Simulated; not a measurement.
# LiTlPd2: a listed cell, distorted in several ways, part 2 of 2

A set of self-consistent runs on LiTlPd2 under further strains and shifts, distortions that keep the symmetry, other functionals, to map its energy surface near the listed cell.

DFT PBEsol, scalar-relativistic, plane waves, PAW. The steps go on from the part before.

## Step 5: A distortion that keeps the symmetry

Against the listed cell: strain xx, yy, zz, yz, xz, xy = +4.1, +4.1, +5.6, +0.0, +0.0, +0.0 %.

The input, input.yaml:

```yaml
crystal:
  lattice:
    - [-2.1613520702, 2.1613520702, 3.9679860915]
    - [2.1613520702, -2.1613520702, 3.9679860915]
    - [2.1613520702, 2.1613520702, -3.9679860915]
  atoms:
    - { symbol: Li, position: [0.5, 0.5, 0.0] }
    - { symbol: Tl, position: [0.0, 0.0, 0.0] }
    - { symbol: Pd, position: [0.75, 0.25, 0.5] }
    - { symbol: Pd, position: [0.25, 0.75, 0.5] }
basis:
  ecutwfc: 420
kpoints:
  mp_grid: { grid: [14, 14, 14] }
hamiltonian:
  xc: pbesol
scf:
  occupations: { method: gaussian, width: 0.1 }
output:
  forces: true
  stress: true
  eigenvalues: true
  populations: true
```

Log:

```text
Warning: RAYON_NUM_THREADS=1 ignored (pool sized by the plan → 1); use --threads N
Engine: dft, x86_64-unknown-linux-gnu
Pseudopotentials: kind: paw
Pseudopotential: Li, paw, valence charge 3, recommended cutoff 420 eV (normal), Li.paw
Pseudopotential: Tl, paw, valence charge 13, recommended cutoff 420 eV (normal), Tl.paw
Pseudopotential: Pd, paw, valence charge 18, recommended cutoff 420 eV (normal), Pd.paw
Functional definition: PBEsol
  exchange = pbesol_x
  correlation = pbesol_c
Crystal: 4 atoms, lattice volume = 74.145 Å³
Basis set: ecut = 420 eV, 1445 PW (Γ), exchange–correlation on 72×72×72 points (8 copies of the dense FFT grid, shifted against one another)
Bands: 32, of which v1, the nominal top of the filled ones, is band 26 counted from 1 (25 counted from 0)
Symmetry: 16 space group operations
Space group: I4/mmm (ITA 139), of the structure as read, at distance tolerance 4.2e-5 Å
k-points: 244 of 2744
Non-local potential: Li, projectors of the file, l = 0: 3, l = 1: 2, l = 2: 1
Non-local potential: Tl, projectors of the file, l = 0: 2, l = 1: 2, l = 2: 2, l = 3: 1
Non-local potential: Pd, projectors of the file, l = 0: 2, l = 1: 2, l = 2: 2, l = 3: 1
PAW form: soft (Blöchl's): semilocal exchange-correlation on the pseudo side does not see the compensation charge
PAW frozen core: Tl, regenerated for the run's functional, and the local potential with it (the file was generated under x = pbe(κ = 0.804, μ = 0.2195149727645171), c = pbe(β = 0.06672455060314922))
PAW frozen core: Pd, regenerated for the run's functional, and the local potential with it (the file was generated under x = pbe(κ = 0.804, μ = 0.2195149727645171), c = pbe(β = 0.06672455060314922))
PAW one-centre angular grid: Li, 110 points (default); XC on 64 Gauss nodes
PAW one-centre angular grid: Tl, 590 points (default); XC on 64 Gauss nodes
PAW one-centre angular grid: Pd, 590 points (default); XC on 64 Gauss nodes
Initial density: superposition of atomic densities (neutral atoms: chi_scale 0, normalization atom), corrected by the library's trained network
Initial wavefunctions: pseudopotential atomic-orbital guess
Functional: x = pbesol(κ = 0.804, μ = 0.12345679012345678), c = pbesol(β = 0.046)
SCF iter   1: F=—  HF=-25313.133639 eV  |F-HF|=—  |Δ(HF+E_count)|=         —  Δρ=1.10e-2  dr2=1.12e-1  ethr=1.77e-3  ⟨swp⟩=5.7  Hψ=30824  notcnv=0  defer=10
preconditioner: auto → Kerker (q_TF=auto, 2.572 Å⁻¹)  [metal: Δε(μ)=0.029 eV  Ē_g=9.563 eV  σ=0.100 eV  W_gap=0.16  n_scr=14 (ndim 8)  ℏωp=25.1 eV  f_vac=0.000  D(μ)=1.13/eV (n_scr^D=10)]
SCF iter   2: F=—  HF=-25313.115602 eV  |F-HF|=—  |Δ(HF+E_count)|=   1.80e-2  Δρ=4.11e-3  dr2=1.85e-2  ethr=2.15e-4  ⟨swp⟩=1.1  Hψ=9777  notcnv=0  defer=11
SCF iter   3: F=—  HF=-25313.111966 eV  |F-HF|=—  |Δ(HF+E_count)|=   3.64e-3  Δρ=8.54e-4  dr2=8.76e-4  ethr=3.55e-5  ⟨swp⟩=2.3  Hψ=9285  notcnv=0  defer=11
SCF iter   4: F=—  HF=-25313.111792 eV  |F-HF|=—  |Δ(HF+E_count)|=   1.74e-4  Δρ=1.98e-4  dr2=5.31e-5  ethr=1.68e-6  ⟨swp⟩=2.2  Hψ=9756  notcnv=0  defer=11
SCF iter   5: F=—  HF=-25313.111782 eV  |F-HF|=—  |Δ(HF+E_count)|=   1.05e-5  Δρ=6.07e-5  dr2=6.09e-6  ethr=1.02e-7  ⟨swp⟩=1.5  Hψ=8140  notcnv=0  defer=11
SCF iter   6: F=—  HF=-25313.111780 eV  |F-HF|=—  |Δ(HF+E_count)|=   1.53e-6  Δρ=1.94e-5  dr2=5.56e-7  ethr=1.17e-8  ⟨swp⟩=2.0  Hψ=11036  notcnv=0  defer=11
SCF iter   7: F=-25313.111780 eV  HF=-25313.111780 eV  |F-HF|=1.22e-8  |Δ(HF+E_count)|=   1.47e-7  Δρ=6.02e-6  dr2=3.47e-8  ethr=1.92e-10  ⟨swp⟩=8.0  Hψ=30619  notcnv=0
SCF 1 converged in 7 iterations: F = -25313.111780 eV  dr2 = 3.47e-8
SCF converged after 7 iterations
Free energy (F): -25313.111780 eV
Harris-Foulkes:  -25313.111780 eV  (|F-HF|=1.22e-8)
Internal energy: -25313.106172 eV  (E = F + TS)
E sigma→0 (E₀):  -25313.108976 eV
Entropy (-TS):   -0.005608 eV (-1.402 meV/atom)
Fermi energy:    11.803640 eV
--- Per-component energies (eV) ---
  E_band       = -577.167308
  E_kinetic    = 1383.149292
  E_local      = -5888.408253  (includes V_loc(G=0)·N_el)
  E_nonlocal   = 726.305424
  E_hartree    = 2364.214150
  E_xc         = -570.488991
  E_vxc        = -573.047922  (∫ρ·V_xc dr)
  E_paw        = -17412.544733  (= ΣΔE_a)
  E_vpaw       = -953.592077  (= ΣTr[D̂ρ^β])
  E_aug_tail   = 0.000439  (compensation charges beyond the density's cutoff)
  E_ewald      = -5915.976813
  E_core_change = 0.643313  (= ΣΔE_core)
  E_smearing   = -0.005608  (= −TS)
  E_closure    = 0.000000  (closes the sum)
  Σ components = -25313.111780   (vs F -25313.111780, Δ=0.00e0)
--- Forces (eV/Å), atoms counted from 1 ---
  atom   1  Li     0.00000000     0.00000000     0.00000000
  atom   2  Tl     0.00000000     0.00000000     0.00000000
  atom   3  Pd     0.00000000    -0.00000000     0.00000000
  atom   4  Pd    -0.00000000    -0.00000000     0.00000000
  max |Σ_I F_I| component: 2.08e-17 eV/Å
--- Stress (GPa, compression-positive) ---
      -11.726372       0.000000       0.000000
        0.000000     -11.726372      -0.000000
        0.000000       0.000000     -12.424973
  P = ⅓ Tr σ = -11.9592 GPa (-119.592 kbar)
--- Band table (eV; the first three rows and the last of 244) ---
  k-point 0: bands = ["-71.8925", "-71.8842", "-37.7011", "-37.6915", "-37.6634", "-37.6634", "-37.6017", "-37.6017", "-33.2884", "0.5978", "0.6640", "0.6640", "0.6901", "0.7050", "3.5936", "8.2205", "8.5512", "8.5512", "8.7114", "8.8645", "10.3839", "10.3839", "10.4522", "10.8233", "11.4034", "13.8531", "14.6723", "16.6465", "16.6465", "16.9351", "16.9351", "17.3503"]
  k-point 1: bands = ["-71.8923", "-71.8844", "-37.7009", "-37.6918", "-37.6637", "-37.6601", "-37.6051", "-37.6014", "-33.2884", "0.6035", "0.6609", "0.6644", "0.6867", "0.7092", "3.6612", "8.2724", "8.5038", "8.5961", "8.7548", "8.9024", "10.2666", "10.3792", "10.4406", "10.7775", "11.2820", "14.0336", "14.5120", "15.7109", "16.4486", "16.5197", "16.9223", "18.3847"]
  k-point 2: bands = ["-71.8917", "-71.8849", "-37.7000", "-37.6927", "-37.6646", "-37.6508", "-37.6146", "-37.6007", "-33.2883", "0.6197", "0.6521", "0.6654", "0.6774", "0.7211", "3.8588", "8.3916", "8.4251", "8.7291", "8.8332", "9.0355", "9.9860", "10.3559", "10.3912", "10.6530", "10.9785", "14.1520", "14.3994", "14.6030", "15.7010", "15.9271", "17.5732", "18.4051"]
  k-point 243: bands = ["-71.8924", "-71.8842", "-37.7040", "-37.6893", "-37.6635", "-37.6635", "-37.6016", "-37.6016", "-33.2881", "0.5401", "0.6461", "0.6461", "0.7012", "0.7125", "4.9544", "7.1336", "8.6619", "8.9205", "9.6654", "9.6654", "9.8910", "10.0448", "10.0448", "10.1092", "10.8012", "11.4000", "12.4514", "12.4514", "16.9683", "17.2054", "20.3635", "22.0971"]
--- Löwdin populations: 4 sites ---
  site symbol       q [e]
     0     Li      2.5351
     1     Tl     14.2276
     2     Pd     17.4529
     3     Pd     17.4529
  spilling = 0.006373 (of n_electrons = 52.000000)
```

It took 24 s on 1 thread of an x86-64 CPU, shared host; peak memory 0.76 GiB.

By site:

```csv
atom,Löwdin electrons
Li1,2.54
Tl2,14.23
Pd3,17.45
Pd4,17.45
```

The Löwdin counts miss 0.33 of the 52 electrons, which the atomic orbitals do not span, so they are no charges.

## Step 6: A change within the space group

Against the listed cell: strain xx, yy, zz, yz, xz, xy = -4.6, -4.6, +4.4, +0.0, +0.0, +0.0 %.

Changes to input.yaml since step 5:

```diff
@@ -2,5 +2,5 @@
   lattice:
-    - [-2.1613520702, 2.1613520702, 3.9679860915]
-    - [2.1613520702, -2.1613520702, 3.9679860915]
-    - [2.1613520702, 2.1613520702, -3.9679860915]
+    - [-1.9804625055, 1.9804625055, 3.9224422766]
+    - [1.9804625055, -1.9804625055, 3.9224422766]
+    - [1.9804625055, 1.9804625055, -3.9224422766]
   atoms:
@@ -22,2 +22 @@
   eigenvalues: true
-  populations: true
```

Log:

```text
Warning: RAYON_NUM_THREADS=1 ignored (pool sized by the plan → 1); use --threads N
[... 8 set-up lines as earlier in the session ...]
Crystal: 4 atoms, lattice volume = 61.539 Å³
Basis set: ecut = 420 eV, 1201 PW (Γ), exchange–correlation on 72×72×72 points (8 copies of the dense FFT grid, shifted against one another)
Bands: 32, of which v1, the nominal top of the filled ones, is band 26 counted from 1 (25 counted from 0)
[... 2 set-up lines as earlier in the session ...]
k-points: 244 of 2744
[... 12 set-up lines as earlier in the session ...]
SCF iter   1: F=—  HF=-25313.557516 eV  |F-HF|=—  |Δ(HF+E_count)|=         —  Δρ=9.73e-3  dr2=6.38e-2  ethr=1.77e-3  ⟨swp⟩=5.6  Hψ=31209  notcnv=0  defer=20
preconditioner: auto → Kerker (q_TF=auto, 2.653 Å⁻¹)  [metal: Δε(μ)=0.010 eV  Ē_g=10.771 eV  σ=0.100 eV  W_gap=0.06  n_scr=14 (ndim 8)  ℏωp=27.6 eV  f_vac=0.000  D(μ)=1.35/eV (n_scr^D=10)]
SCF iter   2: F=—  HF=-25313.545894 eV  |F-HF|=—  |Δ(HF+E_count)|=   1.16e-2  Δρ=3.92e-3  dr2=1.07e-2  ethr=1.23e-4  ⟨swp⟩=1.0  Hψ=9760  notcnv=0  defer=25
SCF iter   3: F=—  HF=-25313.543379 eV  |F-HF|=—  |Δ(HF+E_count)|=   2.52e-3  Δρ=7.67e-4  dr2=3.87e-4  ethr=2.06e-5  ⟨swp⟩=2.2  Hψ=10104  notcnv=0  defer=25
SCF iter   4: F=—  HF=-25313.543289 eV  |F-HF|=—  |Δ(HF+E_count)|=   8.96e-5  Δρ=1.59e-4  dr2=1.51e-5  ethr=7.43e-7  ⟨swp⟩=2.2  Hψ=10384  notcnv=0  defer=25
SCF iter   5: F=—  HF=-25313.543289 eV  |F-HF|=—  |Δ(HF+E_count)|=   2.02e-7  Δρ=3.21e-5  dr2=7.49e-7  ethr=2.90e-8  ⟨swp⟩=2.5  Hψ=12275  notcnv=0  defer=25
SCF iter   6: F=-25313.543289 eV  HF=-25313.543289 eV  |F-HF|=6.40e-9  |Δ(HF+E_count)|=   9.35e-8  Δρ=8.36e-6  dr2=3.66e-8  ethr=1.92e-10  ⟨swp⟩=7.5  Hψ=32236  notcnv=0
SCF 1 converged in 6 iterations: F = -25313.543289 eV  dr2 = 3.66e-8
SCF converged after 6 iterations
Free energy (F): -25313.543289 eV
Harris-Foulkes:  -25313.543289 eV  (|F-HF|=6.40e-9)
Internal energy: -25313.536873 eV  (E = F + TS)
E sigma→0 (E₀):  -25313.540081 eV
Entropy (-TS):   -0.006416 eV (-1.604 meV/atom)
Fermi energy:    15.163960 eV
--- Per-component energies (eV) ---
  E_band       = -422.817838
  E_kinetic    = 1392.853168
  E_local      = -5326.329945  (includes V_loc(G=0)·N_el)
  E_nonlocal   = 725.137352
  E_hartree    = 2159.710291
  E_xc         = -576.009909
  E_vxc        = -580.448645  (∫ρ·V_xc dr)
  E_paw        = -17412.414453  (= ΣΔE_a)
  E_vpaw       = -953.454225  (= ΣTr[D̂ρ^β])
  E_aug_tail   = 0.000460  (compensation charges beyond the density's cutoff)
  E_ewald      = -6277.127151
  E_core_change = 0.643313  (= ΣΔE_core)
  E_smearing   = -0.006416  (= −TS)
  E_closure    = 0.000000  (closes the sum)
  Σ components = -25313.543289   (vs F -25313.543289, Δ=0.00e0)
--- Forces (eV/Å), atoms counted from 1 ---
  atom   1  Li     0.00000000     0.00000000     0.00000000
  atom   2  Tl     0.00000000     0.00000000     0.00000000
  atom   3  Pd     0.00000000    -0.00000000     0.00000000
  atom   4  Pd    -0.00000000    -0.00000000     0.00000000
  max |Σ_I F_I| component: 1.39e-17 eV/Å
--- Stress (GPa, compression-positive) ---
        4.497697       0.000000       0.000000
        0.000000       4.497697       0.000000
        0.000000       0.000000      -0.592477
  P = ⅓ Tr σ = 2.8010 GPa (28.010 kbar)
--- Band table (eV; the first three rows and the last of 244) ---
  k-point 0: bands = ["-68.8893", "-68.8600", "-34.7357", "-34.7036", "-34.6954", "-34.6954", "-34.5293", "-34.5293", "-29.7634", "3.5617", "3.6666", "3.6806", "3.6806", "3.7430", "5.8448", "10.5259", "11.1514", "11.1627", "11.1627", "11.3877", "13.5147", "13.6375", "13.6375", "14.3333", "15.1992", "16.2911", "19.1077", "20.5041", "20.5041", "21.1256", "21.1256", "21.5662"]
  k-point 1: bands = ["-68.8885", "-68.8607", "-34.7348", "-34.7044", "-34.6963", "-34.6865", "-34.5386", "-34.5286", "-29.7633", "3.5739", "3.6742", "3.6752", "3.6801", "3.7348", "5.9290", "10.5990", "11.0779", "11.2226", "11.2431", "11.4515", "13.4032", "13.4889", "13.6436", "14.2638", "14.9981", "16.6111", "18.8819", "19.5015", "20.5760", "20.8051", "20.8611", "22.6446"]
  k-point 2: bands = ["-68.8865", "-68.8627", "-34.7324", "-34.7068", "-34.6989", "-34.6615", "-34.5646", "-34.5265", "-29.7631", "3.6087", "3.6558", "3.6790", "3.6990", "3.7131", "6.1752", "10.8139", "10.9528", "11.3691", "11.3983", "11.6565", "12.9112", "13.4075", "13.6382", "14.0757", "14.4978", "17.3288", "18.2171", "18.4487", "19.5703", "20.3026", "21.6065", "22.8809"]
  k-point 243: bands = ["-68.8891", "-68.8601", "-34.7403", "-34.7007", "-34.6952", "-34.6952", "-34.5293", "-34.5293", "-29.7624", "3.4494", "3.6082", "3.6082", "3.6585", "3.7796", "7.4012", "9.4007", "11.0532", "11.4429", "12.5493", "12.5493", "12.7076", "13.1275", "13.2588", "13.2588", "14.3085", "15.1970", "15.9721", "15.9721", "22.0942", "22.4654", "24.0995", "25.9574"]
```

It took 15 s on 1 thread of an x86-64 CPU, shared host; peak memory 0.74 GiB.

## Step 7: All points side by side

What follows sums up all 2 parts.

```
step                                  case  energy (meV/atom)  pressure (GPa)  largest force (eV/Å)  gap on the mesh (eV)
   2       a change within the space group               +0.0            13.8                  0.00                  0.00
   3      functional and cell changed: LDA                n/a            -6.3                  0.00                  0.00
   4            a change within a subgroup              -9.4*            -2.9                  0.59                  0.00
   5  a distortion that keeps the symmetry              +63.2           -12.0                  0.00                  0.00
   6       a change within the space group              -44.6             2.8                  0.00                  0.00
```

Energies are counted from step 2, with the smearing taken to zero; a star marks another k mesh, which can shift energies by itself, so starred rows don't rank against the others. Other atoms or functionals have another zero of energy (n/a). A gap of 0.00 means none on the mesh at this level.

What this shows: Among the distorted cells of the listed formula and level the largest force, 0.59 eV/Å, acts on Pd4 in step 4. The pressure is 13.8 GPa in the smallest cell and -12.0 GPa in the largest; between them shape and moved atoms count too. The distorted cells of the listed formula and level show no gap on the mesh. Spin-orbit coupling is left out for Tl.
